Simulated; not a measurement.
Program: an electronic-structure code.

input.yaml

```yaml
crystal:
  lattice:
    - [5.594164, 0.0, 0.0]
    - [0.0, 7.911342, 0.0]
    - [0.0, 0.0, 19.195623]
  atoms:
    - { symbol: Ti, position: [0.0, 0.0, 0.0520952] }
    - { symbol: Al, position: [0.5, 0.0, 0.0520952] }
    - { symbol: Al, position: [0.25, 0.25, 0.1249525] }
    - { symbol: Al, position: [0.75, 0.25, 0.1249525] }
    - { symbol: Ti, position: [0.5, 0.0, 0.1978098] }
    - { symbol: Al, position: [0.0, 0.0, 0.1978098] }
    - { symbol: Al, position: [0.75, 0.25, 0.2706671] }
    - { symbol: Al, position: [0.25, 0.25, 0.2706671] }
    - { symbol: Ti, position: [0.0, 0.5, 0.0520952] }
    - { symbol: Al, position: [0.5, 0.5, 0.0520952] }
    - { symbol: Al, position: [0.25, 0.75, 0.1249525] }
    - { symbol: Al, position: [0.75, 0.75, 0.1249525] }
    - { symbol: Ti, position: [0.5, 0.5, 0.1978098] }
    - { symbol: Al, position: [0.0, 0.5, 0.1978098] }
    - { symbol: Al, position: [0.75, 0.75, 0.2706671] }
    - { symbol: Al, position: [0.25, 0.75, 0.2706671] }
    - { symbol: Cl, position: [-0.0096926, 0.7328121, 0.5365143] }
    - { symbol: H, position: [0.152098, 0.8324063, 0.5599571] }
basis:
  ecutwfc: 420.0
kpoints:
  mp_grid: { grid: [3, 2, 1] }
hamiltonian:
  xc: pbe
  dispersion: d3bj
  pseudopotentials: { kind: paw, paw: { folder: soft_1 } }
scf:
  occupations: { method: fermi_dirac, width: 0.1 }
  lower_state_search: "off"
  max_iter: 60
md:
  timestep: 0.5
  n_steps: 25
  ensemble: nve
  initial_velocities: zero
  seed: 275811
  initial_site_velocities:
    - { site: 16, velocity: [0.002488, 0.0, -0.006837] }
    - { site: 17, velocity: [0.002488, 0.0, -0.006837] }
  constraints: [{ sites: [0, 1, 8, 9] }]
  temperature_schedule: [{ n_steps: 10, end_temperature: 100.0 }]
```

Command:

```bash
$ dft run input.yaml --threads 2 --pin off --max-ram 5120MiB --backend cpu --events-out ev --progress --plain --runs-dir out
```

Problem. What happens when this is run?

Solution. The input was rejected before any iteration.

```
Error: invalid value for `md.temperature_schedule`: only applies to ensemble: nvt_langevin, nvt_nose_hoover or npt_langevin, whose set-point it moves — drop it or switch ensemble
```

Timing: the PBE-D3(BJ) dynamics run behind this (18 atoms in its input) lasted 0.06 s of wall time on 2 threads of Arm Neoverse V1, with a peak memory of 0.088 GiB. The host was shared with other jobs. The program was a development build.
